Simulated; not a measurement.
# V2GaN: which structure is lowest, part 4 of 4

Aim: relax 2 candidate structures of V2GaN by the same steps and rank them by energy.

DFT PBE, scalar-relativistic, plane waves, PAW. The steps go on from the part before.

## (7) The relaxation (candidate B)

File input.yaml:

```yaml
crystal:
  lattice:
    - [1.9035910786, 1.0990388217, 5.8021452717]
    - [-1.9035910786, 1.0990388217, 5.8021452717]
    - [0.0, -2.1980776434, 5.8021452717]
  atoms:
    - { symbol: V, position: [0.400332992, 0.400332992, 0.400332992] }
    - { symbol: V, position: [0.599667008, 0.599667008, 0.599667008] }
    - { symbol: Ga, position: [0.0, 0.0, 0.0] }
    - { symbol: "N", position: [0.5, 0.5, 0.5] }
basis:
  ecutwfc: 420
kpoints:
  mp_grid: { grid: [12, 12, 12] }
hamiltonian:
  xc: pbe
scf:
  occupations: { method: gaussian, width: 0.1 }
output:
  forces: true
  stress: true
  eigenvalues: true
relax:
  adjacent_minimum: "off"
  f_tol: 0.01
  max_steps: 80
  cell: { stress_tol: 0.05 }
```

The run is started by

```sh
> dft run input.yaml --threads 1 --pin off --max-ram 2560MiB --backend cpu --events-out ev --progress --plain --runs-dir out
```

The program printed:

```text
Warning: RAYON_NUM_THREADS=1 ignored (pool sized by the plan → 1); use --threads N
basis.fft_grid_basis auto: the FFT boxes are laid along the combinations [[1, 0, -1], [0, 1, -1], [0, 0, 1]] of the cell's own vectors, 3.807, 3.807 and 6.205 Å long. The dense box has 27×27×45 points. Along the cell's own vectors, as sized, it would have 45×45×45, 2.78 times as many. Of the 12 symmetry operations that the crystal satisfies within crystal.symmetry.tolerance (time reversal apart; of a slab, those that keep its plane) the dense box along the cell's own vectors carries 12, and the one as laid loses 8 of those. basis.fft_grid_basis: typed keeps the cell's own vectors: state it where this run's energies or levels are differenced outside the engine with another run's, or held beside a run that keeps those vectors.
Engine: dft, aarch64-unknown-linux-gnu
Pseudopotentials: kind: paw
Pseudopotential: V, paw, valence charge 13, recommended cutoff 420 eV (normal), V.paw
Pseudopotential: Ga, paw, valence charge 13, recommended cutoff 420 eV (normal), Ga.paw
Pseudopotential: N, paw, valence charge 5, recommended cutoff 420 eV (normal), N.paw
Functional definition: PBE
  parameter kappa = 0.804
  parameter beta = 0.06672455060314922
  exchange = pbe_x(kappa = kappa, mu = beta*pi^2/3)
  correlation = pbe_c(beta = beta)
Crystal: 4 atoms, lattice volume = 72.833 Å³
Basis set: ecut = 420 eV, 1441 PW (Γ), FFT grids on a1−a3, a2−a3, a3, exchange–correlation on 54×54×90 points (8 copies of the dense FFT grid, shifted against one another)
Bands: 27, of which v1, the nominal top of the filled ones, is band 22 counted from 1 (21 counted from 0)
Symmetry: 12 space group operations
Space group: R-3m (ITA 166), of the structure as read, at distance tolerance 4.2e-5 Å
k-points: 189 of 1728
Non-local potential: V, projectors of the file, l = 0: 3, l = 1: 2, l = 2: 3, l = 3: 1
Non-local potential: Ga, projectors of the file, l = 0: 2, l = 1: 2, l = 2: 3, l = 3: 1
Non-local potential: N, projectors of the file, l = 0: 2, l = 1: 2, l = 2: 1
PAW form: soft (Blöchl's): semilocal exchange-correlation on the pseudo side does not see the compensation charge
PAW one-centre angular grid: V, 590 points (default); XC on 64 Gauss nodes
PAW one-centre angular grid: Ga, 590 points (default); XC on 64 Gauss nodes
PAW one-centre angular grid: N, 110 points (default); XC on 64 Gauss nodes
Initial density: superposition of atomic densities (neutral atoms: chi_scale 0, normalization atom), corrected by the library's trained network
Initial wavefunctions: pseudopotential atomic-orbital guess
Functional: x = pbe(κ = 0.804, μ = 0.2195149727645171), c = pbe(β = 0.06672455060314922)
SCF iter   1: F=—  HF=-9990.270018 eV  |F-HF|=—  |Δ(HF+E_count)|=         —  Δρ=3.55e-3  dr2=5.24e-3  ethr=1.77e-3  ⟨swp⟩=5.0  Hψ=18387  notcnv=0
preconditioner: auto → LDOS  [metal: Δε(μ)=0.002 eV  Ē_g=8.498 eV  σ=0.100 eV  W_gap=0.01  n_scr=22 (ndim 8)  ℏωp=23.0 eV  f_vac=0.077  D(μ)=3.24/eV (n_scr^D=28)  β→1.0]
SCF iter   2: F=—  HF=-9990.272936 eV  |F-HF|=—  |Δ(HF+E_count)|=   2.92e-3  Δρ=3.33e-3  dr2=1.02e-2  ethr=1.19e-5  ⟨swp⟩=2.3  Hψ=9701  notcnv=0
SCF iter   3: F=—  HF=-9990.272035 eV  |F-HF|=—  |Δ(HF+E_count)|=   9.01e-4  Δρ=2.00e-3  dr2=4.06e-3  ethr=1.19e-5  ⟨swp⟩=2.0  Hψ=6813  notcnv=0
SCF iter   4: F=—  HF=-9990.271611 eV  |F-HF|=—  |Δ(HF+E_count)|=   4.24e-4  Δρ=6.83e-4  dr2=4.68e-4  ethr=9.23e-6  ⟨swp⟩=2.0  Hψ=5636  notcnv=0
SCF iter   5: F=—  HF=-9990.271539 eV  |F-HF|=—  |Δ(HF+E_count)|=   7.19e-5  Δρ=1.69e-4  dr2=2.36e-5  ethr=1.06e-6  ⟨swp⟩=2.5  Hψ=6861  notcnv=0
SCF iter   6: F=—  HF=-9990.271576 eV  |F-HF|=—  |Δ(HF+E_count)|=   3.73e-5  Δρ=2.60e-5  dr2=4.40e-7  ethr=5.37e-8  ⟨swp⟩=2.0  Hψ=7117  notcnv=0
SCF iter   7: F=-9990.271576 eV  HF=-9990.271576 eV  |F-HF|=9.84e-9  |Δ(HF+E_count)|=   1.13e-7  Δρ=8.23e-6  dr2=4.34e-8  ethr=2.27e-10  ⟨swp⟩=5.3  Hψ=20120  notcnv=0
SCF 1 converged in 7 iterations: F = -9990.271576 eV  dr2 = 4.34e-8
relax step   1: F+E_penalty+E_count = -9990.27157634 eV  Δ(F+E_penalty+E_count) = +0.000e0 eV  max|allowed force component| = 2.811e-2 eV/Å  Δτ_max = 0.0000 Å  P = -0.025 GPa  Ω = 72.833 Å³  (7 SCF iters, dr2 threshold 1.00e-7 eV, accepted)
Crystal: 4 atoms, lattice volume = 72.676 Å³
Initial density: handed on by an earlier stage of this run
Initial wavefunctions: those handed on with the density
iter 1 solved again at ethr=5.15e-7 eV; its pass at ethr=3.10e-3 eV (dr2=2.27e-4 eV) is discarded
SCF iter   1: F=—  HF=-9990.272370 eV  |F-HF|=—  |Δ(HF+E_count)|=         —  Δρ=6.50e-4  dr2=2.15e-4  ethr=5.15e-7  ⟨swp⟩=2.2  Hψ=25376  notcnv=0
preconditioner: auto → LDOS  [metal: Δε(μ)=0.001 eV  Ē_g=8.477 eV  σ=0.100 eV  W_gap=0.00  n_scr=22 (ndim 8)  ℏωp=23.0 eV  f_vac=0.078  D(μ)=3.23/eV (n_scr^D=28)  β→1.0]
SCF iter   2: F=—  HF=-9990.272392 eV  |F-HF|=—  |Δ(HF+E_count)|=   2.17e-5  Δρ=2.97e-4  dr2=6.07e-5  ethr=4.88e-7  ⟨swp⟩=3.0  Hψ=9719  notcnv=0
SCF iter   3: F=—  HF=-9990.272383 eV  |F-HF|=—  |Δ(HF+E_count)|=   9.53e-6  Δρ=1.22e-4  dr2=1.08e-5  ethr=1.38e-7  ⟨swp⟩=2.0  Hψ=8708  notcnv=0
SCF iter   4: F=—  HF=-9990.272381 eV  |F-HF|=—  |Δ(HF+E_count)|=   1.05e-6  Δρ=4.32e-5  dr2=1.87e-6  ethr=2.45e-8  ⟨swp⟩=2.0  Hψ=6610  notcnv=0
SCF iter   5: F=-9990.272381 eV  HF=-9990.272381 eV  |F-HF|=2.24e-8  |Δ(HF+E_count)|=   2.64e-7  Δρ=7.99e-6  dr2=2.88e-8  ethr=8.86e-10  ⟨swp⟩=4.3  Hψ=16795  notcnv=0
SCF 2 converged in 5 iterations: F = -9990.272381 eV  dr2 = 2.88e-8
relax step   2: F+E_penalty+E_count = -9990.27238125 eV  Δ(F+E_penalty+E_count) = -8.049e-4 eV  max|allowed force component| = 1.364e-2 eV/Å  Δτ_max = 0.0042 Å  P = -0.029 GPa  Ω = 72.676 Å³  energy of the carried Pulay correction = +1.483e-4 eV  (5 SCF iters, dr2 threshold 3.90e-7 eV, accepted)
Crystal: 4 atoms, lattice volume = 72.333 Å³
Basis set: ecut = 420 eV, 1435 PW (Γ), FFT grids on a1−a3, a2−a3, a3, exchange–correlation on 54×54×90 points (8 copies of the dense FFT grid, shifted against one another)
iter 1 solved again at ethr=2.49e-6 eV; its pass at ethr=3.10e-3 eV (dr2=1.10e-3 eV) is discarded
SCF iter   1: F=—  HF=-9990.273401 eV  |F-HF|=—  |Δ(HF+E_count)|=         —  Δρ=1.44e-3  dr2=1.09e-3  ethr=2.49e-6  ⟨swp⟩=2.1  Hψ=26182  notcnv=0
preconditioner: auto → LDOS  [metal: Δε(μ)=0.002 eV  Ē_g=8.482 eV  σ=0.100 eV  W_gap=0.01  n_scr=22 (ndim 8)  ℏωp=23.1 eV  f_vac=0.075  D(μ)=3.22/eV (n_scr^D=28)  β→1.0]
SCF iter   2: F=—  HF=-9990.273324 eV  |F-HF|=—  |Δ(HF+E_count)|=   7.66e-5  Δρ=6.26e-4  dr2=2.87e-4  ethr=2.48e-6  ⟨swp⟩=3.0  Hψ=9714  notcnv=0
SCF iter   3: F=—  HF=-9990.273277 eV  |F-HF|=—  |Δ(HF+E_count)|=   4.76e-5  Δρ=1.82e-4  dr2=2.46e-5  ethr=6.52e-7  ⟨swp⟩=2.0  Hψ=8694  notcnv=0
SCF iter   4: F=—  HF=-9990.273293 eV  |F-HF|=—  |Δ(HF+E_count)|=   1.63e-5  Δρ=4.22e-5  dr2=7.35e-7  ethr=5.58e-8  ⟨swp⟩=2.3  Hψ=7983  notcnv=0
SCF iter   5: F=—  HF=-9990.273293 eV  |F-HF|=—  |Δ(HF+E_count)|=   3.40e-8  Δρ=1.60e-5  dr2=2.08e-7  ethr=3.04e-10  ⟨swp⟩=5.3  Hψ=21236  notcnv=0
SCF iter   6: F=-9990.273293 eV  HF=-9990.273293 eV  |F-HF|=5.69e-9  |Δ(HF+E_count)|=   3.72e-9  Δρ=5.39e-6  dr2=2.71e-8  ethr=3.04e-10  ⟨swp⟩=4.1  Hψ=16769  notcnv=0
SCF 3 converged in 6 iterations: F = -9990.273293 eV  dr2 = 2.71e-8
relax step   3: F+E_penalty+E_count = -9990.27329302 eV  Δ(F+E_penalty+E_count) = -9.118e-4 eV  max|allowed force component| = 1.865e-3 eV/Å  Δτ_max = 0.0092 Å  P = -0.009 GPa  Ω = 72.333 Å³  energy of the carried Pulay correction = +4.733e-4 eV  (6 SCF iters, dr2 threshold 1.34e-7 eV, accepted)
Initial wavefunctions: pseudopotential atomic-orbital guess (no wavefunctions were taken with the density)
iter 1 solved again at ethr=1.10e-7 eV; its pass at ethr=3.10e-3 eV (dr2=4.85e-5 eV) is discarded
SCF iter   1: F=—  HF=-9990.272497 eV  |F-HF|=—  |Δ(HF+E_count)|=         —  Δρ=1.46e-4  dr2=4.52e-7  ethr=1.10e-7  ⟨swp⟩=3.1  Hψ=31626  notcnv=0
preconditioner: auto → LDOS  [metal: Δε(μ)=0.002 eV  Ē_g=8.495 eV  σ=0.100 eV  W_gap=0.01  n_scr=22 (ndim 8)  ℏωp=23.1 eV  f_vac=0.076  D(μ)=3.20/eV (n_scr^D=28)  β→1.0]
SCF iter   2: F=—  HF=-9990.272801 eV  |F-HF|=—  |Δ(HF+E_count)|=   3.03e-4  Δρ=2.64e-5  dr2=5.80e-7  ethr=1.03e-9  ⟨swp⟩=2.0  Hψ=8913  notcnv=0
SCF iter   3: F=—  HF=-9990.272801 eV  |F-HF|=—  |Δ(HF+E_count)|=   3.97e-9  Δρ=2.52e-5  dr2=5.75e-7  ethr=1.03e-9  ⟨swp⟩=3.0  Hψ=9717  notcnv=0
SCF iter   4: F=—  HF=-9990.272801 eV  |F-HF|=—  |Δ(HF+E_count)|=   7.38e-8  Δρ=5.64e-6  dr2=2.30e-8  ethr=1.03e-9  ⟨swp⟩=2.0  Hψ=6092  notcnv=0
SCF iter   5: F=—  HF=-9990.272801 eV  |F-HF|=—  |Δ(HF+E_count)|=   3.27e-9  Δρ=7.86e-7  dr2=6.34e-10  ethr=5.23e-11  ⟨swp⟩=2.0  Hψ=6473  notcnv=0
SCF iter   6: F=-9990.272801 eV  HF=-9990.272801 eV  |F-HF|=4.18e-11  |Δ(HF+E_count)|=  1.09e-11  Δρ=2.20e-7  dr2=3.35e-11  ethr=1.00e-12  ⟨swp⟩=3.0  Hψ=19199  notcnv=0
SCF 4 converged in 6 iterations: F = -9990.272801 eV  dr2 = 3.35e-11
relax step   4: F+E_penalty+E_count = -9990.27280051 eV  Δ(F+E_penalty+E_count) = +4.925e-4 eV  max|allowed force component| = 1.414e-3 eV/Å  Δτ_max = 0.0000 Å  P = -0.015 GPa  Ω = 72.333 Å³  stress off target by 2.06e-2 GPa  SCF on the basis re-selected at this cell (its energy is not comparable with the rows above)  (6 SCF iters)
basis re-selected at this cell: Δ(F+E_penalty+E_count) = +4.925e-4 eV, ΔP = -0.006 GPa vs the last step (what re-selecting the basis moved, of the pressure what is left beyond the Pulay correction that the steps carried, after the strain that the cell walked since its last selection, with what the two solves' SCF thresholds leave and, on support functions, any second-order correction that the steps lacked; it is no measure of the basis error at this ecutwfc). This SCF's stress stands 2.06e-2 GPa from its target on what of the cell is left free (relax.cell.stress_tol is 5.00e-2 GPa) and its largest allowed force component is 1.41e-3 eV/Å (relax.f_tol is 1.00e-2 eV/Å): within both
SCF converged after 6 iterations
Free energy (F): -9990.272801 eV
Harris-Foulkes:  -9990.272801 eV  (|F-HF|=4.18e-11)
Internal energy: -9990.256792 eV  (E = F + TS)
E sigma→0 (E₀):  -9990.264796 eV
Entropy (-TS):   -0.016009 eV (-4.002 meV/atom)
Fermi energy:    8.154793 eV
--- Per-component energies (eV) ---
  E_band       = -568.485576
  E_kinetic    = 912.707390
  E_local      = -5430.641204  (includes V_loc(G=0)·N_el)
  E_nonlocal   = 375.895468
  E_hartree    = 2424.678587
  E_xc         = -387.502649
  E_vxc        = -461.229316  (∫ρ·V_xc dr)
  E_paw        = -4335.047559  (= ΣΔE_a)
  E_vpaw       = -814.575605  (= ΣTr[D̂ρ^β])
  E_aug_tail   = 0.000499  (compensation charges beyond the density's cutoff)
  E_ewald      = -3550.347325
  E_smearing   = -0.016009  (= −TS)
  E_closure    = 0.000000  (closes the sum)
  Σ components = -9990.272801   (vs F -9990.272801, Δ=0.00e0)
--- Forces (eV/Å), atoms counted from 1 ---
  atom   1  V      0.00000000    -0.00000000     0.00141410
  atom   2  V     -0.00000000     0.00000000    -0.00141410
  atom   3  Ga     0.00000000     0.00000000     0.00000000
  atom   4  N      0.00000000     0.00000000     0.00000000
  max |Σ_I F_I| component: 4.34e-19 eV/Å
--- Stress (GPa, compression-positive) ---
       -0.020637       0.000000      -0.000000
        0.000000      -0.020637      -0.000000
       -0.000000      -0.000000      -0.005172
  P = ⅓ Tr σ = -0.0155 GPa (-0.155 kbar)
--- Band table (eV; the first three rows and the last of 189) ---
  k-point 0: bands = ["-56.2890", "-56.2796", "-30.3788", "-30.2908", "-30.0745", "-30.0745", "-30.0591", "-30.0591", "-5.8684", "-5.8684", "-5.7917", "-5.7819", "-5.7819", "-5.3010", "0.5970", "3.9864", "5.5409", "5.5409", "5.5997", "7.3021", "7.3021", "7.9446", "7.9446", "8.4709", "8.6370", "8.6370", "10.8401"]
  k-point 1: bands = ["-56.2888", "-56.2797", "-30.3777", "-30.2919", "-30.0754", "-30.0750", "-30.0603", "-30.0591", "-5.8682", "-5.8667", "-5.7898", "-5.7826", "-5.7801", "-5.2872", "0.6716", "3.9888", "5.4384", "5.5333", "5.7008", "7.1782", "7.2866", "7.9364", "7.9902", "8.5680", "8.6190", "8.6482", "10.7999"]
  k-point 2: bands = ["-56.2882", "-56.2799", "-30.3745", "-30.2949", "-30.0781", "-30.0764", "-30.0634", "-30.0594", "-5.8679", "-5.8625", "-5.7888", "-5.7804", "-5.7750", "-5.2495", "0.8900", "3.9953", "5.1890", "5.5131", "5.9919", "6.8493", "7.2380", "7.9025", "8.1192", "8.5016", "8.6922", "8.8724", "10.6818"]
  k-point 188: bands = ["-56.2883", "-56.2803", "-30.3486", "-30.3213", "-30.0778", "-30.0778", "-30.0557", "-30.0557", "-5.8685", "-5.8685", "-5.7873", "-5.7819", "-5.7819", "-5.2487", "0.3564", "4.1570", "5.1257", "5.5032", "5.5032", "7.0113", "7.0113", "8.3475", "8.3475", "9.0431", "9.0431", "10.2969", "10.2969"]
--- Relaxed structure (3 steps of the walk, 3 accepted, 1 SCFs on fresh bases) ---
  F+E_penalty+E_count = -9990.27280051 eV   max|allowed force component| = 1.414e-3 eV/Å   (the final SCF, on the basis selected at the relaxed cell)
  cell:  # Å, volume = 72.3333 Å³
    - [1.8889586844865387, 1.0905908049763848, 5.8519785956500545]
    - [-1.8889586844865387, 1.0905908049763848, 5.8519785956500545]
    - [-2.5649926496367475e-33, -2.1811816099527697, 5.8519785956500545]
  atoms:
    - { symbol: V, position: [0.4011023546066524, 0.4011023546066524, 0.4011023546066524] }
    - { symbol: V, position: [0.5988976453933477, 0.5988976453933477, 0.5988976453933477] }
    - { symbol: Ga, position: [6.072299215042093e-35, -6.785167908327292e-35, 7.388010458650515e-36] }
    - { symbol: N, position: [0.5000000000000001, 0.5000000000000001, 0.5000000000000001] }
```

Wall time 68 s (1 thread of Arm Neoverse V2, shared host); peak memory 0.59 GiB.

Step by step:

```
step  energy from step 1 (eV/cell)  largest force component (eV/Å)  pressure (GPa)  volume (Å³)
   1                        0.0000                          0.0281           -0.02        72.83
   2                       -0.0008                          0.0136           -0.03        72.68
   3                       -0.0017                          0.0019           -0.01        72.33
   4                       -0.0012                          0.0014           -0.02        72.33
```

Step 1 is the start. Step 4 repeats the geometry before it on a plane-wave basis chosen anew for that cell, so its energy need not be comparable with the rows above.

Lengths and angles in the start's conventional setting:

|  | before | after | change |
| --- | --- | --- | --- |
| a (Å) | 3.807 | 3.778 | -0.8 % |
| b (Å) | 3.807 | 3.778 | -0.8 % |
| c (Å) | 17.406 | 17.556 | +0.9 % |
| volume (Å³/atom) | 18.21 | 18.08 | -0.7 % |
| shortest distance (Å) | 1.735 | 1.736 | +0.1 % |
| space group (0.01 Å) | R-3m | R-3m | same |

Forces and stress were held to the start's 12 operations: a distortion of lower symmetry was not tested.

## (8) Variant: xc r2scan, ecutwfc left out

File input.yaml:

```yaml
crystal:
  lattice:
    - [1.8889586845, 1.090590805, 5.8519785957]
    - [-1.8889586845, 1.090590805, 5.8519785957]
    - [0.0, -2.18118161, 5.8519785957]
  atoms:
    - { symbol: V, position: [0.4011023546, 0.4011023546, 0.4011023546] }
    - { symbol: V, position: [0.5988976454, 0.5988976454, 0.5988976454] }
    - { symbol: Ga, position: [0.0, 0.0, 0.0] }
    - { symbol: "N", position: [0.5, 0.5, 0.5] }
kpoints:
  mp_grid: { grid: [12, 12, 12] }
hamiltonian:
  xc: r2scan
scf:
  occupations: { method: gaussian, width: 0.1 }
output:
  forces: true
  eigenvalues: true
  stress: true
```

The run is started by

```sh
> dft run input.yaml --threads 1 --pin off --max-ram 2560MiB --backend cpu --events-out ev --progress --plain --runs-dir out
```

The program printed, shortened:

```text
Warning: RAYON_NUM_THREADS=1 ignored (pool sized by the plan → 1); use --threads N
[...]
[... 1 set-up line as earlier in the session ...]
Pseudopotential: V, paw, valence charge 13, recommended cutoff 500 eV (meta_gga), V.paw
Pseudopotential: Ga, paw, valence charge 13, recommended cutoff 500 eV (meta_gga), Ga.paw
Pseudopotential: N, paw, valence charge 5, recommended cutoff 500 eV (meta_gga), N.paw
Functional definition: r2SCAN
[...]
Crystal: 4 atoms, lattice volume = 72.333 Å³
[...]
  atom   1  V      0.00000000     0.00000000     0.14542872
  atom   2  V      0.00000000    -0.00000000    -0.14542872
  atom   3  Ga     0.00000000     0.00000000     0.00000000
  atom   4  N     -0.00000000     0.00000000     0.00000000
[...]
--- Stress (GPa, compression-positive) ---
       -2.035111       0.000000       0.000000
        0.000000      -2.035111       0.000000
       -0.000000       0.000000      -3.879294
  P = ⅓ Tr σ = -2.6498 GPa (-26.498 kbar)
--- Band table (eV; the first three rows and the last of 189) ---
[... band rows left out ...]
[...]
```

Wall time 44 s (1 thread of Arm Neoverse V2, shared host); peak memory 0.8 GiB.

| run | ending | energy change | pressure (GPa) | gap (eV) | force (eV/Å) | cycles | time |
| --- | --- | --- | --- | --- | --- | --- | --- |
| step 7 | converged | - | 0.0 | 0.00 | 0.00 | - | 68 s |
| variant | converged | not comparable | -2.6 | 0.00 | 0.15 | 9 | 44 s |

After a change of functional the difference of the totals has no physical meaning; the pressure goes from 0.0 to -2.6 GPa and the largest force goes from 0.00 to 0.15 eV/Å. The cutoff changed too.

## (9) Results

This closing draws on all 4 parts.

Formation energies count from the elements, computed with the same settings in runs not shown here.

```
candidate                                                                start  space group at the end  atoms  volume (Å³/atom)  energy above the lowest (meV/atom)  gap on the mesh (eV)  formation energy (eV/atom)
        A  structure listed in a database for this formula (P6_3/mmc, No. 194)                P6_3/mmc      8             11.80                                 0.0                  0.00                      -0.769
        B                                           CaCN2 type (R-3m, No. 166)                    R-3m      4             18.08                              1166.8                  0.00                      +0.398
```

What this shows: The lowest is A, in P6_3/mmc; B follows 1167 meV/atom higher. The ranking holds among these candidates alone. With -0.77 eV/atom the lowest lies under the elements, which doesn't yet make it stable against other compounds of them. Where forces pass 15 eV/Å atoms stand far too close, the PAW spheres overlap strongly and those numbers are rough.
